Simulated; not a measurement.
**GaHClF (singlet): relaxing a cheap start**

Aim: relax a generated start of GaHClF (singlet) and see which bonds hold.

The runs use an electronic-structure code, Gaussian basis; RKS PBE0/def2-TZVP.

## 1. The system as given

4 atoms, charge 0, spin multiplicity 1.

Atoms are counted from 1 here; the program's logs count them from 0.

Bond lengths: Cl1–Ga2 2.072 Å, Ga2–F3 1.751 Å, Ga2–H4 1.525 Å. Angles: Cl1–Ga2–F3 116.4°, Cl1–Ga2–H4 134.9°, F3–Ga2–H4 108.7°.

The start was built by rule and, where that kept it together, relaxed with GFN2-xTB. Sticks and bond lists go by distance. No spin-orbit coupling is included. 

## 2. Relaxation

in.yaml

```yaml
crystal:
  periodic: [false, false, false]
  atoms:
    - {symbol: Cl, position_ang: [-1.497458, -0.638820, -0.009296]}
    - {symbol: Ga, position_ang: [0.274522, 0.434403, 0.007019]}
    - {symbol: F, position_ang: [1.753198, -0.503795, -0.010083]}
    - {symbol: H, position_ang: [0.635860, 1.916284, 0.031503]}
basis:
  gaussian: {orbitals: def2-TZVP}
hamiltonian: {xc: pbe0}
relax: {f_tol: 0.004, max_steps: 80}
```

Launch:

```
dft run in.yaml --threads 1 --pin off --events-out ev --progress --plain --max-ram 2176MiB
```

Log:

```text
Functional definition: PBE0
  name "PBE0"
  cite "Adamo & Barone, J. Chem. Phys. 110, 6158 (1999) doi:10.1063/1.478522"
  cite "Perdew, Burke & Ernzerhof, Phys. Rev. Lett. 77, 3865 (1996) doi:10.1103/PhysRevLett.77.3865"
  parent pbe
  parameter a = 0.25
  parameter kappa = 0.804
  parameter beta = 0.06672455060314922
  exchange = (1 - a)*pbe_x(kappa = kappa, mu = beta*pi^2/3) + a*exact_x
  correlation = pbe_c(beta = beta)
881 factors; their error is unknown
mean field evaluation 1: about -67621.1886 eV, gradient 4.5e1 eV
mean field evaluation 2: about -67612.3158 eV, gradient 9.2e1 eV
mean field evaluation 4: about -67624.0388 eV, gradient 3.7e0 eV
mean field evaluation 8: about -67624.0535 eV, gradient 3.7e-2 eV
mean field evaluation 16: about -67624.2883 eV, gradient 2.0e-5 eV
mean field -67624.28833300 eV, -2485.1467588488 hartree, gradient 2.0e-5 eV, S^2 0.000000; 0 other end points of the search recorded, 0 dependent functions left out
the calculation of the forces begins
reference -67624.28835765 eV, -2485.1467597545 hartree; 29, 29 occupied and 93, 93 virtual orbitals, 881 factors
relax step   1: F+E_penalty+E_count = -67624.28833300 eV  Δ(F+E_penalty+E_count) = +0.000e0 eV  max|allowed force component| = 1.025e0 eV/Å  Δτ_max = 0.0000 Å  (27 SCF iters, accepted)
these checks for a lower state are left out or cut short: starts, cluster_reference, orbital_swaps, neighbouring_geometries, increment
881 factors; their error is unknown
mean field -67624.35290861 eV, -2485.1491319587 hartree, gradient 1.4e-5 eV, S^2 0.000000; 0 other end points of the search recorded, 0 dependent functions left out
the calculation of the forces begins
reference -67624.35293354 eV, -2485.1491328747 hartree; 29, 29 occupied and 93, 93 virtual orbitals, 881 factors
relax step   2: F+E_penalty+E_count = -67624.35290861 eV  Δ(F+E_penalty+E_count) = -6.458e-2 eV  max|allowed force component| = 4.536e-1 eV/Å  Δτ_max = 0.0825 Å  (29 SCF iters, accepted)
these checks for a lower state are left out or cut short: starts, cluster_reference, orbital_swaps, neighbouring_geometries, increment
881 factors; their error is unknown
mean field evaluation 32: about -67624.3616 eV, gradient 6.9e-6 eV
mean field -67624.36160398 eV, -2485.1494515077 hartree, gradient 6.9e-6 eV, S^2 0.000000; 0 other end points of the search recorded, 0 dependent functions left out
the calculation of the forces begins
reference -67624.36162899 eV, -2485.1494524267 hartree; 29, 29 occupied and 93, 93 virtual orbitals, 881 factors
relax step   3: F+E_penalty+E_count = -67624.36160398 eV  Δ(F+E_penalty+E_count) = -8.695e-3 eV  max|allowed force component| = 1.842e-1 eV/Å  Δτ_max = 0.0478 Å  (30 SCF iters, accepted)
these checks for a lower state are left out or cut short: starts, cluster_reference, orbital_swaps, neighbouring_geometries, increment
881 factors; their error is unknown
mean field -67624.36242659 eV, -2485.1494817380 hartree, gradient 6.5e-6 eV, S^2 0.000000; 0 other end points of the search recorded, 0 dependent functions left out
the calculation of the forces begins
reference -67624.36245160 eV, -2485.1494826570 hartree; 29, 29 occupied and 93, 93 virtual orbitals, 881 factors
relax step   4: F+E_penalty+E_count = -67624.36242659 eV  Δ(F+E_penalty+E_count) = -8.226e-4 eV  max|allowed force component| = 4.125e-2 eV/Å  Δτ_max = 0.0039 Å  (32 SCF iters, accepted)
these checks for a lower state are left out or cut short: starts, cluster_reference, orbital_swaps, neighbouring_geometries, increment
881 factors; their error is unknown
mean field -67624.36248298 eV, -2485.1494838105 hartree, gradient 5.4e-6 eV, S^2 0.000000; 0 other end points of the search recorded, 0 dependent functions left out
the calculation of the forces begins
reference -67624.36250799 eV, -2485.1494847294 hartree; 29, 29 occupied and 93, 93 virtual orbitals, 881 factors
relax step   5: F+E_penalty+E_count = -67624.36248298 eV  Δ(F+E_penalty+E_count) = -5.640e-5 eV  max|allowed force component| = 2.839e-3 eV/Å  Δτ_max = 0.0016 Å  (24 SCF iters, accepted)
881 factors; their error is unknown
mean field evaluation 64: about -67624.3625 eV, gradient 1.3e-4 eV
mean field -67624.36248298 eV, -2485.1494838105 hartree, gradient 5.3e-6 eV, S^2 0.000000; 1 other end points of the search recorded, 0 dependent functions left out
the calculation of the forces begins
reference -67624.36250799 eV, -2485.1494847294 hartree; 29, 29 occupied and 93, 93 virtual orbitals, 881 factors
Total energy: -67624.36250799 eV, -2485.1494847294 hartree
Atom 0 at    -1.482263    -0.605649    -0.008755 Å, force     0.001613     0.000012    -0.000001 eV/Å
Atom 1 at     0.362995     0.442763     0.007076 Å, force    -0.000465     0.002839     0.000048 eV/Å
Atom 2 at     1.757852    -0.604307    -0.011771 Å, force    -0.000746    -0.000842    -0.000013 eV/Å
Atom 3 at     0.527538     1.975265     0.032593 Å, force    -0.000402    -0.002008    -0.000033 eV/Å
Dipole moment:    -0.062782     0.437776     0.007392 e Å
```

Wall time 12 s (1 thread of Intel Xeon 6975P-C, shared host); peak memory 0.25 GiB.

The steps of the relaxation:

```csv
step,energy from step 1 (eV),largest force component (eV/Å)
1,0.0000,1.0253
2,-0.0646,0.4536
3,-0.0733,0.1842
4,-0.0741,0.0412
5,-0.0742,0.0028
```

Bonds that changed most:

```csv
bond,before (Å),after (Å),change (Å)
Cl1–Ga2,2.072,2.122,+0.051
Ga2–H4,1.525,1.542,+0.016
Ga2–F3,1.751,1.744,-0.007
```

Mulliken charges at the end point, from the report:

```csv
atom,value (e)
Cl1,-0.25
Ga2,0.65
F3,-0.37
H4,-0.03
```

At the end: Bond lengths: Cl1–Ga2 2.122 Å, Ga2–F3 1.744 Å, Ga2–H4 1.542 Å. Angles: Cl1–Ga2–F3 113.5°, Cl1–Ga2–H4 125.7°, F3–Ga2–H4 120.8°.

## 3. Outcome

```
                  quantity           value
                     steps               5
             energy gained        0.074 eV
shift from the start (rms)         0.093 Å
              total energy  -67624.3625 eV
             dipole moment          2.12 D
```

**Reading.** The bonds of the start are those of the end. Cl1–Ga2 went from 2.072 to 2.122 Å. No vibrations were run, so this is a stationary point, not a proven minimum, and this spin need not be the ground state's.
